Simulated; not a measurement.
Debugging a convergence test of the k-point mesh of Mg2PbN2, space group P-3m1 (Python API).

Contents of `POSCAR`:
```text
Mg2PbN2
1.0
   3.62686353    0.00000000    0.00000000
  -1.81343176    3.14095595    0.00000000
   0.00000000    0.00000000    6.56589200
Mg Pb N
2 1 2
Direct
   0.66666667    0.33333333    0.13877600
   0.33333333    0.66666667    0.86122400
   0.00000000    0.00000000    0.50000000
   0.66666667    0.33333333    0.79745500
   0.33333333    0.66666667    0.20254500
```

At the Python prompt:
```pycon
>>> import warnings
>>> import dft as az
>>> from ase.io import read
>>> from tabulate import tabulate
>>> config = {
...     "functional": "pbe",
...     "occupations": "Fixed",
... }
>>> warnings.simplefilter("ignore", az.DeckWarning)
>>> atoms = read("POSCAR", format="vasp")
>>> structure = az.Crystal.from_ase(atoms)
>>> calc = (
...     structure.calculation()
...     .functional(config["functional"])
...     .pseudopotentials("paw")
...     .basis(35 * az.Ry)
...     .occupations(config["occupations"])
...     .stress()
... )
>>> rows = []
>>> for value in [1.0, 0.6, 0.4, 0.3]:
...     report = calc.kpoints(spacing=value).run(threads=1, backend="cpu").report
...     rows.append((value, report["free_energy_ev"] / len(report["lattice"]["sites"]), report["n_iterations"], sum(report["stress_gpa"][i][i] for i in range(3)) / 3, report["n_kpoints"]))
...
RunWarning: iter 2: σ=0 fill of 22 bands saw a band overlap (occupied 9.4853 eV > unoccupied 9.4668 eV) — on an unconverged iterate often a transient of an unconverged empty band; one that stands at the close is told there (band_overlap_at_count); if the run fails to converge, the spectrum is likely genuinely metallic [...]
RunWarning: the bands overlap at the fill by count (22 filled at each k-point of a channel): the highest filled level, 9.494529 eV at k-index 1, stands 0.0166 eV over the lowest empty one, 9.477894 eV at k-index 5, so that a fill of the lowest levels lies lower and no gap is reported. A metal, or a carrier in a host's [...]
>>> print(tabulate(rows, headers=["spacing (1/A)", "F/atom (eV)", "iterations", "P (GPa)", "k-points"], floatfmt=".4f", tablefmt="plain"))
  spacing (1/A)    F/atom (eV)    iterations    P (GPa)    k-points
         1.0000     -3304.5811             7    -0.5323           3
         0.6000     -3304.5401             7    -0.2009           8
         0.4000     -3304.5496             7    -0.1614          17
         0.3000     -3304.5489             7    -0.1751          28
>>> # differences from the last row
>>> for row in rows[:-1]:
...     shift = 1000 * (row[1] - rows[-1][1])
...     print(f"{row[0]}: {shift:+.2f} meV/atom" + ("  (within 1 meV)" if abs(shift) < 1 else ""))
...
1.0: -32.21 meV/atom
0.6: +8.72 meV/atom
0.4: -0.74 meV/atom  (within 1 meV)
```

The session ran to its end, but the result can't be trusted. Why?

The fault: fixed occupations, though the bands overlap at this level of theory. The change:

```diff
--- before
+++ after
@@
     "functional": "pbe",
-    "occupations": "Fixed",
+    "occupations": "fermi_dirac",
+    "width_ev": 0.1,
 }
@@
     .basis(35 * az.Ry)
-    .occupations(config["occupations"])
+    .occupations(config["occupations"], width=config["width_ev"])
     .stress()
```

Interactive session:
```pycon
[earlier lines as before]
>>> config = {
...     "functional": "pbe",
...     "occupations": "fermi_dirac",
...     "width_ev": 0.1,
... }
>>> warnings.simplefilter("ignore", az.DeckWarning)
>>> atoms = read("POSCAR", format="vasp")
>>> structure = az.Crystal.from_ase(atoms)
>>> calc = (
...     structure.calculation()
...     .functional(config["functional"])
...     .pseudopotentials("paw")
...     .basis(35 * az.Ry)
...     .occupations(config["occupations"], width=config["width_ev"])
...     .stress()
... )
>>> rows = []
>>> for value in [1.0, 0.6, 0.4, 0.3]:
...     report = calc.kpoints(spacing=value).run(threads=1, backend="cpu").report
...     rows.append((value, report["free_energy_ev"] / len(report["lattice"]["sites"]), report["n_iterations"], sum(report["stress_gpa"][i][i] for i in range(3)) / 3, report["n_kpoints"]))
...

>>> print(tabulate(rows, headers=["spacing (1/A)", "F/atom (eV)", "iterations", "P (GPa)", "k-points"], floatfmt=".4f", tablefmt="plain"))
  spacing (1/A)    F/atom (eV)    iterations    P (GPa)    k-points
         1.0000     -3304.5811             6    -0.5320           3
         0.6000     -3304.5431             6    -0.3209           8
         0.4000     -3304.5499             6    -0.1670          17
         0.3000     -3304.5495             6    -0.1971          28
>>> # differences from the last row
>>> for row in rows[:-1]:
...     shift = 1000 * (row[1] - rows[-1][1])
...     print(f"{row[0]}: {shift:+.2f} meV/atom" + ("  (within 1 meV)" if abs(shift) < 1 else ""))
...
1.0: -31.57 meV/atom
0.6: +6.42 meV/atom
0.4: -0.37 meV/atom  (within 1 meV)
```

Reading the output:
- Pressure is positive in compression.
- Spin-orbit coupling, which matters for elements this heavy, is left out.
- This cell is a computed structure, which may not be the phase found in nature.
- Shifts are counted from the finest mesh, which is itself no proven limit.
- It ran for 7.5 s on 1 thread of Arm Neoverse V1 (shared host), peak memory 0.48 GiB.

(Lines on the test bed's own set-up are left out of the output.)
